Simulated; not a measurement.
# Li in [He] 2s1: an all-electron calculation

Aim: the levels, the sizes of the orbitals and the parts of the energy of neutral lithium.

Method: scalar-relativistic Kohn-Sham, BLYP, spin-polarised, spherical densities, point nucleus; open shells are filled with parallel spins first. Code: a radial shooting solver on a logarithmic mesh, Libxc functionals.

## Step 1: The atom as given

| Property | Result |
| --- | --- |
| element | lithium (Z = 3) |
| charge | 0 |
| electrons | 3 |
| configuration | [He] 2s1 |

Outer shells as boxes (Hund's rule):

Li
```
[He] core
2s [↑ ]
```

## Step 2: The run

Input:

```text
Z 3
configuration [He] 2s1
relativity scalar-relativistic
functional b88,lyp
spin polarised
nucleus point
c 137.035999084
```

What does the calculation give?

The runs gave:

| quantity | value |
| --- | --- |
| total energy | -7.48350 hartree |
| exchange-correlation share of it | 24.40 % |
| −T/E | 0.9950 |
| highest occupied level | 2s up, -3.031 eV |
| most extended occupied level | 2s up, <r> = 3.77 bohr |
| radius at density 0.001 e/bohr³ | 4.13 bohr |
| maxima of the radial density | 2 |
| ionisation energy, NIST | 5.392 (exp.) eV |

The radial density shows 2 maxima for 2 occupied principal shells. The top level binds by 3.031 eV, 56 % of the NIST ionisation energy of 5.392 eV; the potential of a semilocal functional falls off too fast, so its top eigenvalue is too shallow. 

**Sources of the measured values.**

From NIST: ionisation energy of Li 5.39171 eV.

Run time: the run behind this took 0.08 s on one thread (processor not recorded).
